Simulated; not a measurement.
# CdH6N2Cl2 (CdCl2 with NH3): relaxation, part 2 of 3

Aim: for CdH6N2Cl2 (CdCl2 with NH3), relax the crystal.

DFT PBE+D3(BJ), scalar-relativistic, plane waves, PAW. Earlier steps stand in the parts before.

### 3 Relaxing cell and atoms

Contents of input.yaml:

```yaml
crystal:
  lattice:
    - [4.315336, -4.176558, 0.0]
    - [4.315336, 4.176558, 0.0]
    - [-0.142675, 0.0, 4.047499]
  atoms:
    - { symbol: Cd, position: [0.002262, 0.997738, 0.0] }
    - { symbol: H, position: [0.803049, 0.602346, 0.794476] }
    - { symbol: H, position: [0.397654, 0.196951, 0.205524] }
    - { symbol: H, position: [0.735942, 0.638558, 0.181775] }
    - { symbol: H, position: [0.225372, 0.405034, 0.107987] }
    - { symbol: H, position: [0.361442, 0.264058, 0.818225] }
    - { symbol: H, position: [0.594966, 0.774628, 0.892013] }
    - { symbol: "N", position: [0.278989, 0.248499, 0.033834] }
    - { symbol: "N", position: [0.751501, 0.721011, 0.966166] }
    - { symbol: Cl, position: [0.773826, 0.226174, 0.5] }
    - { symbol: Cl, position: [0.226997, 0.773003, 0.5] }
basis:
  ecutwfc: 420
kpoints:
  mp_grid: { grid: [4, 4, 6] }
hamiltonian:
  xc: pbe
  dispersion: d3bj
scf:
  occupations: { method: gaussian, width: 0.02 }
output:
  forces: true
  stress: true
  eigenvalues: true
  write_density: true
  write_potential: true
  elf: true
  volumetric_format: npy
relax:
  adjacent_minimum: "off"
  f_tol: 0.02
  max_steps: 70
  cell: { stress_tol: 0.1 }
```

Command:

```bash
> dft run input.yaml --threads 2 --pin off --max-ram 5120MiB --backend cpu --events-out ev --progress --plain --runs-dir out
```

The log of the run:

```text
Warning: RAYON_NUM_THREADS=2 ignored (pool sized by the plan → 2); use --threads N
Engine: dft, aarch64-unknown-linux-gnu
Pseudopotentials: kind: paw
Pseudopotential: Cd, paw, valence charge 20, recommended cutoff 420 eV (normal), Cd.paw
Pseudopotential: H, paw, valence charge 1, recommended cutoff 420 eV (normal), H.paw
Pseudopotential: N, paw, valence charge 5, recommended cutoff 420 eV (normal), N.paw
Pseudopotential: Cl, paw, valence charge 7, recommended cutoff 420 eV (normal), Cl.paw
Functional definition: PBE
  parameter kappa = 0.804
  parameter beta = 0.06672455060314922
  exchange = pbe_x(kappa = kappa, mu = beta*pi^2/3)
  correlation = pbe_c(beta = beta)
Crystal: 11 atoms, lattice volume = 145.898 Å³
Basis set: ecut = 420 eV, 2829 PW (Γ), exchange–correlation on 90×90×60 points (8 copies of the dense FFT grid, shifted against one another)
Bands: 36, of which v1, the nominal top of the filled ones, is band 25 counted from 1 (24 counted from 0)
Symmetry: 2 space group operations
Space group: C2 (ITA 5), of the structure as read, at distance tolerance 5.3e-5 Å
k-points: 34 of 96 (time reversal used)
Non-local potential: Cd, projectors of the file, l = 0: 3, l = 1: 2, l = 2: 2, l = 3: 1
Non-local potential: H, projectors of the file, l = 0: 2, l = 1: 1
Non-local potential: N, projectors of the file, l = 0: 2, l = 1: 2, l = 2: 1
Non-local potential: Cl, projectors of the file, l = 0: 2, l = 1: 2, l = 2: 2
PAW form: soft (Blöchl's): semilocal exchange-correlation on the pseudo side does not see the compensation charge
PAW one-centre angular grid: Cd, 590 points (default); XC on 64 Gauss nodes
PAW one-centre angular grid: H, 110 points (default); XC on 64 Gauss nodes
PAW one-centre angular grid: N, 110 points (default); XC on 64 Gauss nodes
PAW one-centre angular grid: Cl, 110 points (default); XC on 64 Gauss nodes
Initial density: superposition of atomic densities (neutral atoms: chi_scale 0, normalization atom), corrected by the library's trained network
Initial wavefunctions: pseudopotential atomic-orbital guess
Functional: x = pbe(κ = 0.804, μ = 0.2195149727645171), c = pbe(β = 0.06672455060314922)
SCF iter   1: F=—  HF=-11284.413832 eV  |F-HF|=—  |Δ(HF+E_count)|=         —  Δρ=1.52e-3  dr2=6.38e-3  ethr=1.77e-3  ⟨swp⟩=6.1  Hψ=5620  notcnv=0  defer=11
preconditioner: auto → Resta (q_TF=auto, 2.282 Å⁻¹)  ε∞=3.0  [insulator: Δε(μ)=3.542 eV  Ē_g=14.189 eV  σ=0.020 eV  W_gap=1.00  n_scr=30 (ndim 8)  ℏωp=19.9 eV  f_vac=0.130  D(μ)=0.00/eV (n_scr^D=0)  ε∞_Penn≈3.0]
SCF iter   2: F=—  HF=-11284.412755 eV  |F-HF|=—  |Δ(HF+E_count)|=   1.08e-3  Δρ=5.64e-4  dr2=5.58e-4  ethr=1.28e-5  ⟨swp⟩=2.0  Hψ=2345  notcnv=0  defer=201
SCF iter   3: F=—  HF=-11284.412500 eV  |F-HF|=—  |Δ(HF+E_count)|=   2.55e-4  Δρ=2.56e-4  dr2=1.31e-4  ethr=1.12e-6  ⟨swp⟩=2.1  Hψ=1650  notcnv=0  defer=201
SCF iter   4: F=—  HF=-11284.412594 eV  |F-HF|=—  |Δ(HF+E_count)|=   9.39e-5  Δρ=6.84e-5  dr2=7.73e-6  ethr=2.62e-7  ⟨swp⟩=2.0  Hψ=1671  notcnv=0  defer=201
SCF iter   5: F=—  HF=-11284.412608 eV  |F-HF|=—  |Δ(HF+E_count)|=   1.42e-5  Δρ=2.25e-5  dr2=7.29e-7  ethr=1.55e-8  ⟨swp⟩=2.0  Hψ=1737  notcnv=0  defer=201
SCF iter   6: F=-11284.412609 eV  HF=-11284.412609 eV  |F-HF|=3.34e-8  |Δ(HF+E_count)|=   9.27e-7  Δρ=6.78e-6  dr2=8.16e-8  ethr=2.00e-10  ⟨swp⟩=15.4  Hψ=9924  notcnv=0
SCF 1 converged in 6 iterations: F = -11284.412609 eV  dr2 = 8.16e-8
relax step   1: F+E_penalty+E_count = -11284.41260935 eV  Δ(F+E_penalty+E_count) = +0.000e0 eV  max|allowed force component| = 8.018e-2 eV/Å  Δτ_max = 0.0000 Å  P = -1.299 GPa  Ω = 145.898 Å³  (6 SCF iters, dr2 threshold 1.00e-7 eV, accepted)
Crystal: 11 atoms, lattice volume = 135.519 Å³
Basis set: ecut = 420 eV, 2641 PW (Γ), exchange–correlation on 90×90×60 points (8 copies of the dense FFT grid, shifted against one another)
Initial density: handed on by an earlier stage of this run
Initial wavefunctions: those handed on with the density
iter 1 solved again at ethr=3.82e-4 eV; its pass at ethr=3.10e-3 eV (dr2=1.91e-1 eV) is discarded
SCF iter   1: F=—  HF=-11284.531518 eV  |F-HF|=—  |Δ(HF+E_count)|=         —  Δρ=1.68e-2  dr2=1.91e-1  ethr=3.82e-4  ⟨swp⟩=2.7  Hψ=5930  notcnv=0
preconditioner: auto → Resta (q_TF=auto, 2.311 Å⁻¹)  ε∞=3.0  [insulator: Δε(μ)=3.544 eV  Ē_g=14.446 eV  σ=0.020 eV  W_gap=1.00  n_scr=30 (ndim 8)  ℏωp=20.7 eV  f_vac=0.059  D(μ)=0.00/eV (n_scr^D=0)  ε∞_Penn≈3.0]
SCF iter   2: F=—  HF=-11284.505862 eV  |F-HF|=—  |Δ(HF+E_count)|=   2.57e-2  Δρ=8.70e-3  dr2=4.26e-2  ethr=3.82e-4  ⟨swp⟩=3.0  Hψ=2175  notcnv=0
SCF iter   3: F=—  HF=-11284.504133 eV  |F-HF|=—  |Δ(HF+E_count)|=   1.73e-3  Δρ=1.51e-3  dr2=2.94e-3  ethr=8.52e-5  ⟨swp⟩=2.4  Hψ=2187  notcnv=0  defer=204
SCF iter   4: F=—  HF=-11284.504025 eV  |F-HF|=—  |Δ(HF+E_count)|=   1.08e-4  Δρ=4.36e-4  dr2=2.14e-4  ethr=5.88e-6  ⟨swp⟩=2.0  Hψ=1814  notcnv=0  defer=204
SCF iter   5: F=—  HF=-11284.504190 eV  |F-HF|=—  |Δ(HF+E_count)|=   1.65e-4  Δρ=1.40e-4  dr2=3.08e-5  ethr=4.28e-7  ⟨swp⟩=2.0  Hψ=1740  notcnv=0  defer=204
SCF iter   6: F=—  HF=-11284.504213 eV  |F-HF|=—  |Δ(HF+E_count)|=   2.30e-5  Δρ=5.53e-5  dr2=3.68e-6  ethr=6.17e-8  ⟨swp⟩=2.0  Hψ=1732  notcnv=0  defer=204
SCF iter   7: F=-11284.504217 eV  HF=-11284.504216 eV  |F-HF|=2.82e-7  |Δ(HF+E_count)|=   3.01e-6  Δρ=1.31e-5  dr2=1.94e-7  ethr=2.20e-9  ⟨swp⟩=15.3  Hψ=10373  notcnv=0
SCF 2 converged in 7 iterations: F = -11284.504217 eV  dr2 = 1.94e-7
relax step   2: F+E_penalty+E_count = -11284.50421674 eV  Δ(F+E_penalty+E_count) = -9.161e-2 eV  max|allowed force component| = 1.109e-1 eV/Å  Δτ_max = 0.1245 Å  P = -0.341 GPa  Ω = 135.519 Å³  energy of the carried Pulay correction = +1.774e-2 eV  (7 SCF iters, dr2 threshold 1.10e-6 eV, accepted)
Crystal: 11 atoms, lattice volume = 132.115 Å³
Basis set: ecut = 420 eV, 2591 PW (Γ), exchange–correlation on 90×90×60 points (8 copies of the dense FFT grid, shifted against one another)
iter 1 solved again at ethr=2.05e-4 eV; its pass at ethr=3.10e-3 eV (dr2=1.03e-1 eV) is discarded
SCF iter   1: F=—  HF=-11284.516287 eV  |F-HF|=—  |Δ(HF+E_count)|=         —  Δρ=1.55e-2  dr2=1.06e-1  ethr=2.05e-4  ⟨swp⟩=2.9  Hψ=5894  notcnv=0
preconditioner: auto → Resta (q_TF=auto, 2.320 Å⁻¹)  ε∞=3.1  [insulator: Δε(μ)=3.527 eV  Ē_g=14.440 eV  σ=0.020 eV  W_gap=1.00  n_scr=30 (ndim 8)  ℏωp=20.9 eV  f_vac=0.060  D(μ)=0.00/eV (n_scr^D=0)  ε∞_Penn≈3.1]
SCF iter   2: F=—  HF=-11284.515009 eV  |F-HF|=—  |Δ(HF+E_count)|=   1.28e-3  Δρ=8.07e-3  dr2=2.80e-2  ethr=2.05e-4  ⟨swp⟩=2.0  Hψ=1598  notcnv=0
SCF iter   3: F=—  HF=-11284.517530 eV  |F-HF|=—  |Δ(HF+E_count)|=   2.52e-3  Δρ=1.15e-3  dr2=1.27e-3  ethr=5.60e-5  ⟨swp⟩=2.2  Hψ=2068  notcnv=0
SCF iter   4: F=—  HF=-11284.517419 eV  |F-HF|=—  |Δ(HF+E_count)|=   1.11e-4  Δρ=2.53e-4  dr2=1.10e-4  ethr=2.54e-6  ⟨swp⟩=2.0  Hψ=2167  notcnv=0
SCF iter   5: F=—  HF=-11284.517453 eV  |F-HF|=—  |Δ(HF+E_count)|=   3.39e-5  Δρ=9.38e-5  dr2=1.55e-5  ethr=2.20e-7  ⟨swp⟩=2.0  Hψ=1775  notcnv=0
SCF iter   6: F=—  HF=-11284.517469 eV  |F-HF|=—  |Δ(HF+E_count)|=   1.58e-5  Δρ=3.71e-5  dr2=2.17e-6  ethr=3.10e-8  ⟨swp⟩=2.0  Hψ=1874  notcnv=0
SCF iter   7: F=-11284.517470 eV  HF=-11284.517470 eV  |F-HF|=1.06e-9  |Δ(HF+E_count)|=   1.49e-6  Δρ=1.22e-5  dr2=1.74e-7  ethr=1.54e-9  ⟨swp⟩=11.8  Hψ=9349  notcnv=0
SCF 3 converged in 7 iterations: F = -11284.517470 eV  dr2 = 1.74e-7
relax step   3: F+E_penalty+E_count = -11284.51747017 eV  Δ(F+E_penalty+E_count) = -1.325e-2 eV  max|allowed force component| = 2.642e-1 eV/Å  Δτ_max = 0.1410 Å  P = -0.405 GPa  Ω = 132.115 Å³  energy of the carried Pulay correction = +2.385e-2 eV  (7 SCF iters, dr2 threshold 7.68e-7 eV, accepted)
[... 11 lines left out ...]
relax step   4: F+E_penalty+E_count = -11284.51813027 eV  Δ(F+E_penalty+E_count) = -6.601e-4 eV  max|allowed force component| = 3.072e-1 eV/Å  Δτ_max = 0.0327 Å  P = +0.635 GPa  Ω = 133.017 Å³  energy of the carried Pulay correction = +2.222e-2 eV  (6 SCF iters, dr2 threshold 1.10e-6 eV, accepted)
[... 9 lines left out ...]
relax step   5: F+E_penalty+E_count = -11284.52380425 eV  Δ(F+E_penalty+E_count) = -5.674e-3 eV  max|allowed force component| = 8.696e-2 eV/Å  Δτ_max = 0.0344 Å  P = +0.092 GPa  Ω = 133.055 Å³  energy of the carried Pulay correction = +2.215e-2 eV  (5 SCF iters, dr2 threshold 1.10e-6 eV, accepted)
[... 9 lines left out ...]
relax step   6: F+E_penalty+E_count = -11284.52410967 eV  Δ(F+E_penalty+E_count) = -3.054e-4 eV  max|allowed force component| = 9.027e-3 eV/Å  Δτ_max = 0.0185 Å  P = -0.014 GPa  Ω = 133.305 Å³  energy of the carried Pulay correction = +2.170e-2 eV  (5 SCF iters, dr2 threshold 4.73e-7 eV, accepted)
[... 11 lines left out ...]
relax step   7: F+E_penalty+E_count = -11284.50836393 eV  Δ(F+E_penalty+E_count) = +1.575e-2 eV  max|allowed force component| = 8.945e-3 eV/Å  Δτ_max = 0.0000 Å  P = -0.143 GPa  Ω = 133.305 Å³  stress off target by 1.70e-1 GPa  SCF on the basis re-selected at this cell (its energy is not comparable with the rows above)  (6 SCF iters)
[... 12 lines left out ...]
relax step   8: F+E_penalty+E_count = -11284.51037431 eV  Δ(F+E_penalty+E_count) = -2.010e-3 eV  max|allowed force component| = 3.057e-3 eV/Å  Δτ_max = 0.0142 Å  P = +0.003 GPa  Ω = 132.481 Å³  energy of the carried Pulay correction = +1.502e-3 eV  (6 SCF iters, dr2 threshold 7.26e-8 eV, accepted)
iter 1 solved again at ethr=3.46e-7 eV; its pass at ethr=3.10e-3 eV (dr2=1.73e-4 eV) is discarded
SCF iter   1: F=—  HF=-11284.508949 eV  |F-HF|=—  |Δ(HF+E_count)|=         —  Δρ=3.31e-5  dr2=2.52e-7  ethr=3.46e-7  ⟨swp⟩=3.2  Hψ=8817  notcnv=0
preconditioner: auto → Resta (q_TF=auto, 2.319 Å⁻¹)  ε∞=3.1  [insulator: Δε(μ)=3.560 eV  Ē_g=14.458 eV  σ=0.020 eV  W_gap=1.00  n_scr=30 (ndim 8)  ℏωp=20.9 eV  f_vac=0.068  D(μ)=0.00/eV (n_scr^D=0)  ε∞_Penn≈3.1]
SCF iter   2: F=—  HF=-11284.508883 eV  |F-HF|=—  |Δ(HF+E_count)|=   6.56e-5  Δρ=1.63e-5  dr2=5.06e-8  ethr=5.05e-10  ⟨swp⟩=3.2  Hψ=2435  notcnv=0
SCF iter   3: F=—  HF=-11284.508883 eV  |F-HF|=—  |Δ(HF+E_count)|=   1.45e-7  Δρ=5.83e-6  dr2=7.15e-9  ethr=1.01e-10  ⟨swp⟩=2.0  Hψ=1776  notcnv=0
SCF iter   4: F=-11284.508883 eV  HF=-11284.508883 eV  |F-HF|=3.89e-10  |Δ(HF+E_count)|=   2.46e-8  Δρ=5.18e-7  dr2=3.69e-10  ethr=1.00e-12  ⟨swp⟩=5.9  Hψ=6472  notcnv=0
SCF 9 converged in 4 iterations: F = -11284.508883 eV  dr2 = 3.69e-10
relax step   9: F+E_penalty+E_count = -11284.50888342 eV  Δ(F+E_penalty+E_count) = +1.491e-3 eV  max|allowed force component| = 3.196e-3 eV/Å  Δτ_max = 0.0000 Å  P = -0.004 GPa  Ω = 132.481 Å³  stress off target by 3.08e-2 GPa  SCF on the basis re-selected at this cell (its energy is not comparable with the rows above)  (4 SCF iters)
basis re-selected at this cell: Δ(F+E_penalty+E_count) = +1.491e-3 eV, ΔP = -0.007 GPa vs the last step (what re-selecting the basis moved, of the pressure what is left beyond the Pulay correction that the steps carried, after the strain that the cell walked since its last selection, with what the two solves' SCF thresholds leave and, on support functions, any second-order correction that the steps lacked; it is no measure of the basis error at this ecutwfc). This SCF's stress stands 3.08e-2 GPa from its target on what of the cell is left free (relax.cell.stress_tol is 1.00e-1 GPa) and its largest allowed force component is 3.20e-3 eV/Å (relax.f_tol is 2.00e-2 eV/Å): within both
SCF converged after 4 iterations
Free energy (F): -11284.508883 eV
Harris-Foulkes:  -11284.508883 eV  (|F-HF|=3.89e-10)
Internal energy: -11284.508883 eV  (E = F + TS)
E sigma→0 (E₀):  -11284.508883 eV
Fermi energy:    3.985263 eV
--- Per-component energies (eV) ---
  E_band       = -707.550370
  E_kinetic    = 1174.499212
  E_local      = -5976.566774  (includes V_loc(G=0)·N_el)
  E_nonlocal   = 194.147250
  E_hartree    = 2583.255897
  E_xc         = -563.532530
  E_vxc        = -685.753212  (∫ρ·V_xc dr)
  E_paw        = -5662.803482  (= ΣΔE_a)
  E_vpaw       = -580.380447  (= ΣTr[D̂ρ^β])
  E_aug_tail   = -0.007282  (compensation charges beyond the density's cutoff)
  E_ewald      = -3032.381617
  E_disp       = -1.119559  (pairwise vdW)
  E_smearing   = -0.000000  (= −TS)
  E_closure    = 0.000000  (closes the sum)
  Σ components = -11284.508883   (vs F -11284.508883, Δ=0.00e0)
--- Forces (eV/Å), atoms counted from 1 ---
  atom   1  Cd     0.00000000    -0.00010213    -0.00000000
  atom   2  H     -0.00199557    -0.00154980     0.00161362
  atom   3  H      0.00199557    -0.00154980    -0.00161362
  atom   4  H     -0.00319602     0.00095612     0.00094271
  atom   5  H      0.00126378     0.00072648    -0.00004084
  atom   6  H      0.00319602     0.00095612    -0.00094271
  atom   7  H     -0.00126378     0.00072648     0.00004084
  atom   8  N     -0.00034978     0.00021181     0.00035290
  atom   9  N      0.00034978     0.00021181    -0.00035290
  atom  10  Cl    -0.00000000    -0.00179276     0.00000000
  atom  11  Cl     0.00000000     0.00119989    -0.00000000
  max |Σ_I F_I| component: 5.79e-6 eV/Å
--- Stress (GPa, compression-positive) ---
        0.019217       0.000000      -0.013553
        0.000000      -0.030826      -0.000000
       -0.013553      -0.000000      -0.001185
  P = ⅓ Tr σ = -0.0043 GPa (-0.043 kbar)
--- Band table (eV; the first three rows and the last of 34) ---
  k-point 0: bands = ["-97.9032", "-59.0307", "-59.0186", "-58.9186", "-13.9831", "-13.7543", "-10.8850", "-10.7279", "-4.5810", "-4.3309", "-4.1971", "-4.1293", "-4.0305", "-3.7296", "-3.6968", "-3.3013", "-3.1433", "-1.5688", "-0.4510", "1.1409", "1.1686", "1.2798", "1.7488", "1.8218", "2.1823", "5.7654", "8.4045", "8.5211", "8.7642", "9.3034", "10.5510", "11.8581", "12.4244", "12.5910", "13.2804", "14.1301"]
  k-point 1: bands = ["-97.9032", "-59.0307", "-59.0187", "-58.9186", "-13.9536", "-13.7383", "-10.8702", "-10.7193", "-4.5445", "-4.3531", "-4.2636", "-4.1043", "-3.9877", "-3.8268", "-3.6628", "-3.2889", "-3.2191", "-1.4600", "-0.3569", "0.7211", "1.0568", "1.0993", "1.5983", "1.7664", "2.0043", "6.3689", "8.7729", "8.9235", "9.2697", "9.6076", "10.6358", "11.5910", "12.3300", "12.4782", "13.1997", "13.4924"]
  k-point 2: bands = ["-97.9032", "-59.0307", "-59.0190", "-58.9186", "-13.8927", "-13.7059", "-10.8420", "-10.7023", "-4.4726", "-4.4235", "-4.3849", "-4.0068", "-4.0001", "-3.8980", "-3.6407", "-3.3505", "-3.2533", "-1.2351", "-0.1600", "0.2033", "0.4290", "0.9549", "1.4234", "1.6037", "1.6674", "7.5437", "8.8984", "9.9860", "10.1813", "10.7112", "11.1224", "11.2840", "11.9572", "12.2084", "12.6972", "13.0243"]
  k-point 33: bands = ["-97.9032", "-59.0307", "-59.0191", "-58.9186", "-13.8095", "-13.7353", "-10.7629", "-10.7388", "-4.6319", "-4.3537", "-4.2579", "-4.1941", "-4.1169", "-3.9046", "-3.8732", "-3.3922", "-3.1510", "-1.7096", "0.0066", "0.4450", "0.4806", "1.1176", "1.6122", "1.7143", "2.2051", "6.8450", "8.3748", "8.8211", "9.7748", "10.5509", "11.8289", "12.0402", "12.2044", "12.2112", "12.4250", "12.6260"]
--- Relaxed structure (7 steps of the walk, 7 accepted, 2 SCFs on fresh bases) ---
  F+E_penalty+E_count = -11284.50888342 eV   max|allowed force component| = 3.196e-3 eV/Å   (the final SCF, on the basis selected at the relaxed cell)
  cell:  # Å, volume = 132.4813 Å³
    - [4.108228161417621, -4.035318261157796, 0.016093218168083803]
    - [4.108228161417621, 4.035318261157796, 0.016093218168083803]
    - [-0.12073316388067071, 0.0, 3.995220431870298]
  atoms:
    - { symbol: Cd, position: [0.01345815940764782, 0.9865418405923522, 0.0] }
    - { symbol: H, position: [0.7957527681634361, 0.5656029407903932, 0.8459107823501462] }
    - { symbol: H, position: [0.4343970592096067, 0.2042472318365637, 0.154089217649854] }
    - { symbol: H, position: [0.6892915311912423, 0.6587902634655275, 0.20427636386973855] }
    - { symbol: H, position: [0.23163139656542073, 0.4083151852975681, 0.15004860328239422] }
    - { symbol: H, position: [0.34120973653447234, 0.31070846880875763, 0.7957236361302616] }
    - { symbol: H, position: [0.5916848147024317, 0.768368603434579, 0.8499513967176061] }
    - { symbol: N, position: [0.2882247837019264, 0.2605896363132466, 0.025781857603177142] }
    - { symbol: N, position: [0.7394103636867533, 0.7117752162980735, 0.9742181423968231] }
    - { symbol: Cl, position: [0.7796722405104071, 0.22032775948959277, 0.5000000000000002] }
    - { symbol: Cl, position: [0.2472671463266552, 0.7527328536733446, 0.5000000000000002] }
```

Wall time 78 s (2 threads of Arm Neoverse V2, shared host); peak memory 0.48 GiB.

Relaxation path:

| step | E - E(step 1) (eV/cell) | largest force component (eV/Å) | pressure (GPa) | volume (Å³) |
| --- | --- | --- | --- | --- |
| 1 | 0.0000 | 0.0802 | -1.30 | 145.90 |
| 2 | -0.0916 | 0.1109 | -0.34 | 135.52 |
| 3 | -0.1049 | 0.2642 | -0.41 | 132.12 |
| 4 | -0.1055 | 0.3072 | 0.63 | 133.02 |
| 5 | -0.1112 | 0.0870 | 0.09 | 133.06 |
| 6 | -0.1115 | 0.0090 | -0.01 | 133.31 |
| 7 | -0.0958 | 0.0089 | -0.14 | 133.31 |
| 8 | -0.0978 | 0.0031 | 0.00 | 132.48 |
| 9 | -0.0963 | 0.0032 | 0.00 | 132.48 |

Step 1 is the start. Steps 7, 9 each repeat the geometry before them on a plane-wave basis chosen anew, so the energy can jump there without any move.

Lengths and angles in the start's conventional setting:

|  | before | after | change |
| --- | --- | --- | --- |
| a (Å) | 8.631 | 8.217 | -4.8 % |
| b (Å) | 8.353 | 8.071 | -3.4 % |
| c (Å) | 4.050 | 3.997 | -1.3 % |
| β (°) | 92.02 | 91.51 | -0.6 % |
| volume (Å³/atom) | 13.26 | 12.04 | -9.2 % |
| shortest distance (Å) | 1.022 | 1.023 | 0.0 % |
| space group (0.01 Å) | C2 | C2 | same |

Forces and stress were held to the start's 2 operations: a distortion of lower symmetry was not tested.

The maps below are laid out on this run's own conventional cell (a, b, c = 8.217, 8.071, 3.997 Å).

Density in a lattice plane of the grid's cell (edges 8.22 and 4.00 Å, at 0.485 of the third edge), which holds Cd and H and N.

Ten even steps from ' ' (0.01 e/Å³) to '@' (25.28 e/Å³):
```
          ....        --++--          ..        
                                                
                                                
                                                
                                                
                                                
                                                
                                                
          ..          --++--        ....        
          ....      ..**@@**..      ....        
```
Columns run along the first of these edges and rows up along the second, over one cell in 24 and 10 even steps from the bottom left corner. Atoms in the plane (fractional): Cd at (0.50, 0.00), H at (0.17, 0.20), H at (0.83, 0.80), N at (0.77, 0.03), N at (0.23, 0.97).

ELF in the same plane.

Ten even steps from ' ' (0.00) to '@' (0.99):
```
    --**##==++%%**..--++**++--..++%%%%%%@@%%==  
    ..==********--....------....::++%%@@@@@@++  
      ..----::::      ......      ::**@@@@%%::  
                                    ..----      
                                                
        ----..                                  
    ::%%@@@@**::      ......      ::::----..    
    ++@@@@@@%%++::....------....--********==..  
    ==%%@@%%%%%%++..--++**++--..**%%++==##**--  
    --****..--%%##..==##@@##==..##%%--..****--  
```
Columns run along the first of these edges and rows up along the second, over one cell in 24 and 10 even steps from the bottom left corner. Atoms in the plane (fractional): Cd at (0.50, 0.00), H at (0.17, 0.20), H at (0.83, 0.80), N at (0.77, 0.03), N at (0.23, 0.97).

Both are smooth fields of the valence electrons: close to the nuclei they are not physical.


### 4 A further run, with the input changed

Contents of input.yaml:

```yaml
crystal:
  lattice:
    - [4.1082281614, -4.0353182612, 0.0160932182]
    - [4.1082281614, 4.0353182612, 0.0160932182]
    - [-0.1207331639, 0.0, 3.9952204319]
  atoms:
    - { symbol: Cd, position: [0.0134581594, 0.9865418406, 0.0] }
    - { symbol: H, position: [0.7957527682, 0.5656029408, 0.8459107824] }
    - { symbol: H, position: [0.4343970592, 0.2042472318, 0.1540892176] }
    - { symbol: H, position: [0.6892915312, 0.6587902635, 0.2042763639] }
    - { symbol: H, position: [0.2316313966, 0.4083151853, 0.1500486033] }
    - { symbol: H, position: [0.3412097365, 0.3107084688, 0.7957236361] }
    - { symbol: H, position: [0.5916848147, 0.7683686034, 0.8499513967] }
    - { symbol: "N", position: [0.2882247837, 0.2605896363, 0.0257818576] }
    - { symbol: "N", position: [0.7394103637, 0.7117752163, 0.9742181424] }
    - { symbol: Cl, position: [0.7796722405, 0.2203277595, 0.5] }
    - { symbol: Cl, position: [0.2472671463, 0.7527328537, 0.5] }
basis:
  ecutwfc: 420
kpoints:
  mp_grid: { grid: [4, 4, 6] }
hamiltonian:
  xc: pbe
  dispersion: d3bj
scf:
  occupations: { method: fermi_dirac, width: 0.3 }
  n_extra_bands: 0
  max_iter: 50
output:
  forces: true
  eigenvalues: true
  stress: true
```

Command:

```bash
> dft run input.yaml --threads 2 --pin off --max-ram 5120MiB --backend cpu --events-out ev --progress --plain --runs-dir out
```

The log of the run:

```text
Error: inconsistent input (scf.n_extra_bands, scf.occupations.method): n_bands = 25 leaves no empty band above the 25 bands per channel that the deck's 50 electrons occupy, and the occupations search for the Fermi level (a smearing at a finite width, or tetrahedra): a level found among occupied bands alone can fill a metal as an insulator; raise scf.n_extra_bands until at least 26 bands are solved (omitted, it auto-derives to 39) (see scf.n_extra_bands in the input reference)
```

Wall time 0.05 s (2 threads of Arm Neoverse V2, shared host); peak memory 0.072 GiB.

(Continued in part 3 of 3.)
